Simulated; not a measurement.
# TaNO: one candidate structure

Aim: relax TaNO from this start, structure listed in a database for this formula (P2_1/c, No. 14), and see where it ends.

Computed with an electronic-structure code (DFT PBE, scalar-relativistic, plane waves, PAW, unless a step's input says otherwise).

### Step 1. The system as given

It takes space group P2_1/c (No. 14, monoclinic). The conventional cell has a = 4.979 Å, b = 5.041 Å, c = 5.195 Å, α = 90.00°, β = 99.56°, γ = 90.00°. Ta (site symmetry 1) has 3 O at 2.01 to 2.16 Å and 4 N at 2.05 to 2.16 Å in its first shell of neighbours. Around N (site symmetry 1) lie 4 Ta at 2.05 to 2.16 Å. O (site symmetry 1) has 3 Ta at 2.01 to 2.16 Å in its first shell of neighbours.

Structure file:

```cif
data_structure
_symmetry_space_group_name_H-M 'P2_1/c'
_symmetry_Int_Tables_number 14
_cell_length_a 4.9791
_cell_length_b 5.0412
_cell_length_c 5.1953
_cell_angle_alpha 90.000
_cell_angle_beta 99.558
_cell_angle_gamma 90.000
_cell_volume 128.60
loop_
_atom_site_label
_atom_site_type_symbol
_atom_site_symmetry_multiplicity
_atom_site_Wyckoff_symbol
_atom_site_fract_x
_atom_site_fract_y
_atom_site_fract_z
_atom_site_occupancy
Ta1 Ta 4 e 0.29299 0.45519 0.71587 1
N1 N 4 e 0.44403 0.74397 0.97935 1
O1 O 4 e 0.06249 0.32575 0.34712 1
```

### Step 2. Probe: one point at the start

Input file input.yaml:

```yaml
crystal:
  lattice:
    - [4.9791429176, 0.0, 0.0]
    - [0.0, 5.04121064, 0.0]
    - [-0.8626934348, 0.0, 5.1231529251]
  atoms:
    - { symbol: Ta, position: [0.29298799, 0.45519386, 0.71587136] }
    - { symbol: Ta, position: [0.70701201, 0.95519386, 0.78412864] }
    - { symbol: Ta, position: [0.70701201, 0.54480614, 0.28412864] }
    - { symbol: Ta, position: [0.29298799, 0.04480614, 0.21587136] }
    - { symbol: "N", position: [0.44403208, 0.74396804, 0.97935105] }
    - { symbol: "N", position: [0.55596792, 0.24396804, 0.52064895] }
    - { symbol: "N", position: [0.55596792, 0.25603196, 0.02064895] }
    - { symbol: "N", position: [0.44403208, 0.75603196, 0.47935105] }
    - { symbol: O, position: [0.06248885, 0.32574909, 0.34711804] }
    - { symbol: O, position: [0.93751115, 0.82574909, 0.15288196] }
    - { symbol: O, position: [0.93751115, 0.67425091, 0.65288196] }
    - { symbol: O, position: [0.06248885, 0.17425091, 0.84711804] }
basis:
  ecutwfc: 420
kpoints:
  mp_grid: { grid: [4, 4, 4] }
hamiltonian:
  xc: pbe
scf:
  occupations: { method: gaussian, width: 0.1 }
  lower_state_search: "off"
output:
  forces: true
  stress: true
  eigenvalues: true
```

Started as:

```console
> dft run input.yaml --threads 1 --pin off --max-ram 2560MiB --backend cpu --events-out ev --progress --plain --runs-dir out
```

Output, shortened:

```text
[...]
SCF converged after 7 iterations
Free energy (F): -43547.799767 eV
[...]
E sigma→0 (E₀):  -43547.799767 eV
Fermi energy:    14.401132 eV
[...]
--- Forces (eV/Å), atoms counted from 1 ---
  atom   1  Ta     0.14121623    -0.02731002     0.04984100
  atom   2  Ta    -0.14121623    -0.02731002    -0.04984100
  atom   3  Ta    -0.14121623     0.02731002    -0.04984100
  atom   4  Ta     0.14121623     0.02731002     0.04984100
  atom   5  N     -0.07985150     0.00301230     0.00674949
  atom   6  N      0.07985150     0.00301230    -0.00674949
  atom   7  N      0.07985150    -0.00301230    -0.00674949
  atom   8  N     -0.07985150    -0.00301230     0.00674949
[...]
--- Stress (GPa, compression-positive) ---
        4.197662      -0.000000      -0.068694
       -0.000000       4.219655       0.000000
       -0.068694       0.000000       4.115090
  P = ⅓ Tr σ = 4.1775 GPa (41.775 kbar)
--- Band table (eV; the first three rows and the last of 30) ---
[...]
```

Wall time 13 s (1 thread of Arm Neoverse V1, shared host); peak memory 0.47 GiB.

The probe gives pressure 4.2 GPa, largest force 0.15 eV/Å, gap on this mesh 1.98 eV. With stress or forces this large, a rough relaxation on a coarse mesh goes ahead of the careful one.

### Step 3. Coarse relaxation

Edit input.yaml of step 2 so:

```diff
@@ -31 +31,6 @@
   eigenvalues: true
+relax:
+  adjacent_minimum: "off"
+  f_tol: 0.04
+  max_steps: 70
+  cell: { stress_tol: 0.4 }
```

Started as:

```console
> dft run input.yaml --threads 1 --pin off --max-ram 2560MiB --backend cpu --events-out ev --progress --plain --runs-dir out
```

Output:

```text
Warning: RAYON_NUM_THREADS=1 ignored (pool sized by the plan → 1); use --threads N
Engine: dft, aarch64-unknown-linux-gnu
Pseudopotentials: kind: paw
Pseudopotential: Ta, paw, valence charge 13, recommended cutoff 420 eV (normal), Ta.paw
Pseudopotential: N, paw, valence charge 5, recommended cutoff 420 eV (normal), N.paw
Pseudopotential: O, paw, valence charge 6, recommended cutoff 420 eV (normal), O.paw
Functional definition: PBE
  parameter kappa = 0.804
  parameter beta = 0.06672455060314922
  exchange = pbe_x(kappa = kappa, mu = beta*pi^2/3)
  correlation = pbe_c(beta = beta)
Crystal: 12 atoms, lattice volume = 128.596 Å³
Basis set: ecut = 420 eV, 2507 PW (Γ), exchange–correlation on 72×72×72 points (8 copies of the dense FFT grid, shifted against one another)
Bands: 60, of which v1, the nominal top of the filled ones, is band 48 counted from 1 (47 counted from 0)
Symmetry: 4 space group operations
Space group: P21/c (ITA 14), of the structure as read, at distance tolerance 5.0e-5 Å
k-points: 30 of 64
Non-local potential: Ta, projectors of the file, l = 0: 3, l = 1: 2, l = 2: 2, l = 3: 1
Non-local potential: N, projectors of the file, l = 0: 2, l = 1: 2, l = 2: 1
Non-local potential: O, projectors of the file, l = 0: 2, l = 1: 2, l = 2: 1
PAW form: soft (Blöchl's): semilocal exchange-correlation on the pseudo side does not see the compensation charge
PAW one-centre angular grid: Ta, 590 points (default); XC on 64 Gauss nodes
PAW one-centre angular grid: N, 110 points (default); XC on 64 Gauss nodes
PAW one-centre angular grid: O, 110 points (default); XC on 64 Gauss nodes
Initial density: superposition of atomic densities (neutral atoms: chi_scale 0, normalization atom), corrected by the library's trained network
Initial wavefunctions: pseudopotential atomic-orbital guess
Functional: x = pbe(κ = 0.804, μ = 0.2195149727645171), c = pbe(β = 0.06672455060314922)
SCF iter   1: F=—  HF=-43547.790078 eV  |F-HF|=—  |Δ(HF+E_count)|=         —  Δρ=4.34e-3  dr2=7.49e-3  ethr=1.77e-3  ⟨swp⟩=6.0  Hψ=7022  notcnv=0
preconditioner: auto → Resta (q_TF=auto, 2.599 Å⁻¹)  ε∞=7.0  [insulator: Δε(μ)=1.972 eV  Ē_g=10.694 eV  σ=0.100 eV  W_gap=1.00  n_scr=34 (ndim 8)  ℏωp=26.2 eV  f_vac=0.013  D(μ)=0.00/eV (n_scr^D=0)  ε∞_Penn≈7.0]
SCF iter   2: F=—  HF=-43547.796053 eV  |F-HF|=—  |Δ(HF+E_count)|=   5.97e-3  Δρ=2.37e-3  dr2=1.91e-3  ethr=7.80e-6  ⟨swp⟩=2.0  Hψ=3434  notcnv=0
SCF iter   3: F=—  HF=-43547.799224 eV  |F-HF|=—  |Δ(HF+E_count)|=   3.17e-3  Δρ=9.85e-4  dr2=6.45e-4  ethr=1.99e-6  ⟨swp⟩=2.0  Hψ=2582  notcnv=0
SCF iter   4: F=—  HF=-43547.799600 eV  |F-HF|=—  |Δ(HF+E_count)|=   3.76e-4  Δρ=1.51e-4  dr2=2.04e-5  ethr=6.72e-7  ⟨swp⟩=2.0  Hψ=2481  notcnv=0
SCF iter   5: F=—  HF=-43547.799767 eV  |F-HF|=—  |Δ(HF+E_count)|=   1.68e-4  Δρ=5.21e-5  dr2=3.00e-6  ethr=2.12e-8  ⟨swp⟩=2.0  Hψ=2588  notcnv=0
SCF iter   6: F=—  HF=-43547.799767 eV  |F-HF|=—  |Δ(HF+E_count)|=   1.72e-7  Δρ=1.25e-5  dr2=2.05e-7  ethr=3.13e-9  ⟨swp⟩=2.0  Hψ=2578  notcnv=0
SCF iter   7: F=—  HF=-43547.799767 eV  |F-HF|=—  |Δ(HF+E_count)|=   5.88e-8  Δρ=8.68e-6  dr2=1.06e-7  ethr=1.04e-10  ⟨swp⟩=10.7  Hψ=7650  notcnv=0
SCF iter   8: F=-43547.799767 eV  HF=-43547.799767 eV  |F-HF|=4.00e-10  |Δ(HF+E_count)|=   7.05e-9  Δρ=1.44e-6  dr2=3.69e-9  ethr=1.04e-10  ⟨swp⟩=4.0  Hψ=5160  notcnv=0
SCF 1 converged in 8 iterations: F = -43547.799767 eV  dr2 = 3.69e-9
relax step   1: F+E_penalty+E_count = -43547.79976749 eV  Δ(F+E_penalty+E_count) = +0.000e0 eV  max|allowed force component| = 1.412e-1 eV/Å  Δτ_max = 0.0000 Å  P = +4.178 GPa  Ω = 128.596 Å³  (8 SCF iters, dr2 threshold 1.00e-7 eV, accepted)
Crystal: 12 atoms, lattice volume = 130.644 Å³
Basis set: ecut = 420 eV, 2551 PW (Γ), exchange–correlation on 72×72×72 points (8 copies of the dense FFT grid, shifted against one another)
Initial density: handed on by an earlier stage of this run
Initial wavefunctions: those handed on with the density
iter 1 solved again at ethr=2.48e-5 eV; its pass at ethr=3.10e-3 eV (dr2=2.38e-2 eV) is discarded
SCF iter   1: F=—  HF=-43547.819161 eV  |F-HF|=—  |Δ(HF+E_count)|=         —  Δρ=3.88e-3  dr2=2.40e-2  ethr=2.48e-5  ⟨swp⟩=1.6  Hψ=8642  notcnv=0
preconditioner: auto → Resta (q_TF=auto, 2.592 Å⁻¹)  ε∞=7.1  [insulator: Δε(μ)=1.920 eV  Ē_g=10.565 eV  σ=0.100 eV  W_gap=1.00  n_scr=34 (ndim 8)  ℏωp=26.0 eV  f_vac=0.015  D(μ)=0.00/eV (n_scr^D=0)  ε∞_Penn≈7.1]
SCF iter   2: F=—  HF=-43547.813921 eV  |F-HF|=—  |Δ(HF+E_count)|=   5.24e-3  Δρ=1.27e-3  dr2=3.04e-3  ethr=2.48e-5  ⟨swp⟩=2.0  Hψ=2640  notcnv=0
SCF iter   3: F=—  HF=-43547.813335 eV  |F-HF|=—  |Δ(HF+E_count)|=   5.85e-4  Δρ=7.05e-4  dr2=1.19e-3  ethr=3.17e-6  ⟨swp⟩=2.0  Hψ=2521  notcnv=0
SCF iter   4: F=—  HF=-43547.813223 eV  |F-HF|=—  |Δ(HF+E_count)|=   1.13e-4  Δρ=1.73e-4  dr2=4.75e-5  ethr=1.24e-6  ⟨swp⟩=2.0  Hψ=2758  notcnv=0
SCF iter   5: F=—  HF=-43547.813249 eV  |F-HF|=—  |Δ(HF+E_count)|=   2.62e-5  Δρ=1.64e-4  dr2=3.11e-5  ethr=4.95e-8  ⟨swp⟩=2.0  Hψ=2760  notcnv=0
SCF iter   6: F=-43547.813245 eV  HF=-43547.813244 eV  |F-HF|=1.12e-6  |Δ(HF+E_count)|=   4.35e-6  Δρ=2.86e-5  dr2=1.05e-6  ethr=1.25e-9  ⟨swp⟩=6.0  Hψ=8834  notcnv=0
SCF 2 converged in 6 iterations: F = -43547.813245 eV  dr2 = 1.05e-6
relax step   2: F+E_penalty+E_count = -43547.81324550 eV  Δ(F+E_penalty+E_count) = -1.348e-2 eV  max|allowed force component| = 3.904e-2 eV/Å  Δτ_max = 0.0055 Å  P = -0.809 GPa  Ω = 130.644 Å³  energy of the carried Pulay correction = -8.803e-3 eV  (6 SCF iters, dr2 threshold 1.20e-6 eV, accepted)
Crystal: 12 atoms, lattice volume = 130.340 Å³
Basis set: ecut = 420 eV, 2549 PW (Γ), exchange–correlation on 72×72×72 points (8 copies of the dense FFT grid, shifted against one another)
iter 1 solved again at ethr=6.60e-7 eV; its pass at ethr=3.10e-3 eV (dr2=6.34e-4 eV) is discarded
SCF iter   1: F=—  HF=-43547.815636 eV  |F-HF|=—  |Δ(HF+E_count)|=         —  Δρ=6.89e-4  dr2=6.04e-4  ethr=6.60e-7  ⟨swp⟩=3.1  Hψ=8548  notcnv=0
preconditioner: auto → Resta (q_TF=auto, 2.593 Å⁻¹)  ε∞=7.0  [insulator: Δε(μ)=1.959 eV  Ē_g=10.591 eV  σ=0.100 eV  W_gap=1.00  n_scr=34 (ndim 8)  ℏωp=26.0 eV  f_vac=0.013  D(μ)=0.00/eV (n_scr^D=0)  ε∞_Penn≈7.0]
SCF iter   2: F=—  HF=-43547.815685 eV  |F-HF|=—  |Δ(HF+E_count)|=   4.91e-5  Δρ=2.92e-4  dr2=1.09e-4  ethr=6.29e-7  ⟨swp⟩=2.0  Hψ=2640  notcnv=0
SCF iter   3: F=—  HF=-43547.815671 eV  |F-HF|=—  |Δ(HF+E_count)|=   1.42e-5  Δρ=1.49e-4  dr2=3.55e-5  ethr=1.14e-7  ⟨swp⟩=2.0  Hψ=2526  notcnv=0
SCF iter   4: F=—  HF=-43547.815667 eV  |F-HF|=—  |Δ(HF+E_count)|=   4.43e-6  Δρ=3.42e-5  dr2=1.83e-6  ethr=3.69e-8  ⟨swp⟩=2.0  Hψ=2760  notcnv=0
SCF iter   5: F=—  HF=-43547.815667 eV  |F-HF|=—  |Δ(HF+E_count)|=   7.09e-7  Δρ=3.30e-5  dr2=1.25e-6  ethr=1.25e-9  ⟨swp⟩=7.3  Hψ=7647  notcnv=0
SCF iter   6: F=-43547.815667 eV  HF=-43547.815667 eV  |F-HF|=3.69e-8  |Δ(HF+E_count)|=   1.59e-7  Δρ=5.31e-6  dr2=3.90e-8  ethr=1.25e-9  ⟨swp⟩=4.1  Hψ=5659  notcnv=0
SCF 3 converged in 6 iterations: F = -43547.815667 eV  dr2 = 3.90e-8
relax step   3: F+E_penalty+E_count = -43547.81566723 eV  Δ(F+E_penalty+E_count) = -2.422e-3 eV  max|allowed force component| = 3.146e-2 eV/Å  Δτ_max = 0.0018 Å  P = -0.111 GPa  Ω = 130.340 Å³  energy of the carried Pulay correction = -7.506e-3 eV  (6 SCF iters, dr2 threshold 1.20e-6 eV, accepted)
Initial wavefunctions: pseudopotential atomic-orbital guess (no wavefunctions were taken with the density)
iter 1 solved again at ethr=8.91e-8 eV; its pass at ethr=3.10e-3 eV (dr2=8.55e-5 eV) is discarded
SCF iter   1: F=—  HF=-43547.823293 eV  |F-HF|=—  |Δ(HF+E_count)|=         —  Δρ=2.27e-4  dr2=3.84e-6  ethr=8.91e-8  ⟨swp⟩=4.0  Hψ=11952  notcnv=0
preconditioner: auto → Resta (q_TF=auto, 2.593 Å⁻¹)  ε∞=7.0  [insulator: Δε(μ)=1.954 eV  Ē_g=10.590 eV  σ=0.100 eV  W_gap=1.00  n_scr=34 (ndim 8)  ℏωp=26.0 eV  f_vac=0.013  D(μ)=0.00/eV (n_scr^D=0)  ε∞_Penn≈7.0]
SCF iter   2: F=—  HF=-43547.823767 eV  |F-HF|=—  |Δ(HF+E_count)|=   4.75e-4  Δρ=1.14e-4  dr2=1.16e-6  ethr=4.00e-9  ⟨swp⟩=2.0  Hψ=2760  notcnv=0
SCF iter   3: F=—  HF=-43547.823863 eV  |F-HF|=—  |Δ(HF+E_count)|=   9.55e-5  Δρ=4.04e-5  dr2=1.34e-7  ethr=1.21e-9  ⟨swp⟩=2.1  Hψ=2331  notcnv=0
SCF iter   4: F=-43547.823875 eV  HF=-43547.823875 eV  |F-HF|=1.72e-9  |Δ(HF+E_count)|=   1.25e-5  Δρ=2.08e-6  dr2=4.48e-9  ethr=8.00e-12  ⟨swp⟩=5.2  Hψ=8037  notcnv=0
SCF 4 converged in 4 iterations: F = -43547.823875 eV  dr2 = 4.48e-9
relax step   4: F+E_penalty+E_count = -43547.82387545 eV  Δ(F+E_penalty+E_count) = -8.208e-3 eV  max|allowed force component| = 3.139e-2 eV/Å  Δτ_max = 0.0000 Å  P = -0.007 GPa  Ω = 130.340 Å³  stress off target by 3.78e-1 GPa  SCF on the basis re-selected at this cell (its energy is not comparable with the rows above)  (4 SCF iters)
basis re-selected at this cell: Δ(F+E_penalty+E_count) = -8.208e-3 eV, ΔP = +0.104 GPa vs the last step (what re-selecting the basis moved, of the pressure what is left beyond the Pulay correction that the steps carried, after the strain that the cell walked since its last selection, with what the two solves' SCF thresholds leave and, on support functions, any second-order correction that the steps lacked; it is no measure of the basis error at this ecutwfc). This SCF's stress stands 3.78e-1 GPa from its target on what of the cell is left free (relax.cell.stress_tol is 4.00e-1 GPa) and its largest allowed force component is 3.14e-2 eV/Å (relax.f_tol is 4.00e-2 eV/Å): within both
SCF converged after 4 iterations
Free energy (F): -43547.823875 eV
Harris-Foulkes:  -43547.823875 eV  (|F-HF|=1.72e-9)
Internal energy: -43547.823875 eV  (E = F + TS)
E sigma→0 (E₀):  -43547.823875 eV
Fermi energy:    14.141623 eV
--- Per-component energies (eV) ---
  E_band       = -506.651964
  E_kinetic    = 2682.663980
  E_local      = -4580.128778  (includes V_loc(G=0)·N_el)
  E_nonlocal   = 429.611749
  E_hartree    = 1565.224540
  E_xc         = -1409.473603
  E_vxc        = -1498.608367  (∫ρ·V_xc dr)
  E_paw        = -34727.324143  (= ΣΔE_a)
  E_vpaw       = -670.651806  (= ΣTr[D̂ρ^β])
  E_aug_tail   = 0.010918  (compensation charges beyond the density's cutoff)
  E_ewald      = -7508.408539
  E_smearing   = -0.000000  (= −TS)
  E_closure    = -0.000000  (closes the sum)
  Σ components = -43547.823875   (vs F -43547.823875, Δ=0.00e0)
--- Forces (eV/Å), atoms counted from 1 ---
  atom   1  Ta     0.01562425    -0.03139312     0.00987916
  atom   2  Ta    -0.01562425    -0.03139312    -0.00987916
  atom   3  Ta    -0.01562425     0.03139312    -0.00987916
  atom   4  Ta     0.01562425     0.03139312     0.00987916
  atom   5  N      0.01818249    -0.00143030     0.00878347
  atom   6  N     -0.01818249    -0.00143030    -0.00878347
  atom   7  N     -0.01818249     0.00143030    -0.00878347
  atom   8  N      0.01818249     0.00143030     0.00878347
  atom   9  O      0.02635005    -0.00748933     0.00725083
  atom  10  O     -0.02635005    -0.00748933    -0.00725083
  atom  11  O     -0.02635005     0.00748933    -0.00725083
  atom  12  O      0.02635005     0.00748933     0.00725083
  max |Σ_I F_I| component: 8.67e-18 eV/Å
--- Stress (GPa, compression-positive) ---
       -0.046267       0.000000      -0.184101
        0.000000      -0.272409       0.000000
       -0.184101       0.000000       0.298045
  P = ⅓ Tr σ = -0.0069 GPa (-0.069 kbar)
--- Band table (eV; the first three rows and the last of 30) ---
  k-point 0: bands = ["-54.7686", "-54.7501", "-54.7490", "-54.7472", "-21.5046", "-21.4671", "-21.4544", "-21.3340", "-21.3238", "-21.2506", "-21.2362", "-21.2031", "-21.1992", "-21.1748", "-21.1090", "-21.0975", "-5.2483", "-4.2243", "-4.1908", "-4.1687", "-0.7944", "0.2259", "0.3327", "0.5008", "6.4938", "6.6150", "7.4563", "7.4719", "7.6725", "7.8105", "8.5206", "8.8634", "9.0705", "9.3386", "9.6284", "9.6780", "10.4222", "10.6128", "10.7936", "11.0151", "11.7386", "11.7967", "12.1597", "12.1690", "12.4545", "12.4887", "12.8713", "13.1511", "15.3362", "15.9418", "16.2234", "16.3324", "16.9881", "17.2540", "17.7447", "17.9045", "18.0863", "18.5595", "19.3945", "19.5953"]
  k-point 1: bands = ["-54.7659", "-54.7530", "-54.7485", "-54.7474", "-21.4786", "-21.4487", "-21.4317", "-21.3721", "-21.3247", "-21.2542", "-21.2305", "-21.2185", "-21.1893", "-21.1655", "-21.1306", "-21.1149", "-5.0881", "-4.3951", "-4.1928", "-4.0926", "-0.7357", "-0.0504", "0.3499", "0.4756", "6.7274", "6.9227", "7.5679", "7.5702", "8.0361", "8.2140", "8.3300", "8.6728", "8.7179", "9.5364", "9.6475", "9.8426", "10.1798", "10.5254", "10.6411", "11.1506", "11.2187", "11.3830", "11.8601", "11.9192", "12.0887", "12.4381", "12.9877", "13.0260", "15.7200", "15.9766", "16.1380", "16.7321", "17.0928", "17.4600", "17.7922", "17.8514", "18.5019", "18.6125", "19.4809", "19.7252"]
  k-point 2: bands = ["-54.7595", "-54.7595", "-54.7479", "-54.7479", "-21.4373", "-21.4373", "-21.4029", "-21.4029", "-21.2986", "-21.2986", "-21.2272", "-21.2272", "-21.1881", "-21.1881", "-21.1281", "-21.1281", "-4.7293", "-4.7293", "-4.1226", "-4.1226", "-0.4932", "-0.4932", "0.4042", "0.4042", "7.4141", "7.4141", "7.4824", "7.4824", "7.9385", "7.9385", "8.6521", "8.6521", "9.4351", "9.4351", "9.7067", "9.7067", "10.1090", "10.1090", "10.5568", "10.5568", "11.1902", "11.1902", "11.3607", "11.3607", "12.2359", "12.2359", "13.0705", "13.0705", "15.9574", "15.9574", "16.4550", "16.4550", "17.5948", "17.5948", "17.8531", "17.8531", "18.7943", "18.7943", "19.4716", "19.4716"]
  k-point 29: bands = ["-54.7550", "-54.7550", "-54.7524", "-54.7524", "-21.4793", "-21.4793", "-21.4785", "-21.4785", "-21.2396", "-21.2396", "-21.1732", "-21.1732", "-21.1660", "-21.1660", "-21.1454", "-21.1454", "-4.6122", "-4.6122", "-4.2286", "-4.2286", "-0.1076", "-0.1076", "-0.1021", "-0.1021", "7.5046", "7.5046", "8.0556", "8.0556", "8.1051", "8.1051", "8.8326", "8.8326", "9.4031", "9.4031", "9.8190", "9.8190", "10.1976", "10.1976", "10.5487", "10.5487", "11.1684", "11.1684", "11.5076", "11.5076", "11.6675", "11.6675", "12.2447", "12.2447", "15.7809", "15.7809", "16.0789", "16.0789", "17.0045", "17.0045", "17.2164", "17.2164", "18.6764", "18.6764", "19.1949", "19.1949"]
--- Relaxed structure (3 steps of the walk, 3 accepted, 1 SCFs on fresh bases) ---
  F+E_penalty+E_count = -43547.82387545 eV   max|allowed force component| = 3.139e-2 eV/Å   (the final SCF, on the basis selected at the relaxed cell)
  cell:  # Å, volume = 130.3403 Å³
    - [5.002502297524266, -6.939706489430637e-19, -0.0031253659559860596]
    - [-7.02621370222844e-19, 5.066340415932514, 4.286807043428635e-18]
    - [-0.8699564742506759, 4.476725235016587e-18, 5.1433143032002615]
  atoms:
    - { symbol: Ta, position: [0.29348438716893677, 0.45461308102699033, 0.7160841375662225] }
    - { symbol: Ta, position: [0.7065156128310632, 0.9546130810269903, 0.7839158624337772] }
    - { symbol: Ta, position: [0.7065156128310632, 0.5453869189730096, 0.2839158624337773] }
    - { symbol: Ta, position: [0.29348438716893677, 0.04538691897300963, 0.21608413756622266] }
    - { symbol: N, position: [0.44367595096256895, 0.7439838161728597, 0.9791065146283918] }
    - { symbol: N, position: [0.5563240490374309, 0.2439838161728596, 0.5208934853716082] }
    - { symbol: N, position: [0.556324049037431, 0.2560161838271404, 0.020893485371608143] }
    - { symbol: N, position: [0.4436759509625689, 0.7560161838271403, 0.47910651462839177] }
    - { symbol: O, position: [0.0620423584013848, 0.32562085632824334, 0.34689053704014544] }
    - { symbol: O, position: [0.9379576415986154, 0.8256208563282433, 0.15310946295985453] }
    - { symbol: O, position: [0.9379576415986153, 0.6743791436717568, 0.6531094629598545] }
    - { symbol: O, position: [0.06204235840138475, 0.17437914367175672, 0.8468905370401452] }
```

Run time: 64 s. Hardware: 1 thread of Arm Neoverse V1, shared host; peak memory 0.49 GiB.

Relaxation path:

| step | energy from step 1 (eV/cell) | largest force component (eV/Å) | pressure (GPa) | volume (Å³) |
| --- | --- | --- | --- | --- |
| 1 | 0.0000 | 0.1412 | 4.18 | 128.60 |
| 2 | -0.0135 | 0.0390 | -0.81 | 130.64 |
| 3 | -0.0159 | 0.0315 | -0.11 | 130.34 |
| 4 | -0.0241 | 0.0314 | -0.01 | 130.34 |

Step 1 is the start. Step 4 repeats the geometry before it on a plane-wave basis chosen anew for that cell, so its energy need not be comparable with the rows above.

|  | before | after | change |
| --- | --- | --- | --- |
| a (Å) | 4.979 | 5.003 | +0.5 % |
| b (Å) | 5.041 | 5.066 | +0.5 % |
| c (Å) | 5.195 | 5.216 | +0.4 % |
| β (°) | 99.56 | 99.64 | +0.1 % |
| volume (Å³/atom) | 10.72 | 10.86 | +1.4 % |
| shortest distance (Å) | 2.012 | 2.021 | +0.5 % |
| space group (0.01 Å) | P2_1/c | P2_1/c | same |

The run keeps the 4 symmetry operations of the start, so it could not have lowered the symmetry.

(Continued in part 2 of 3.)
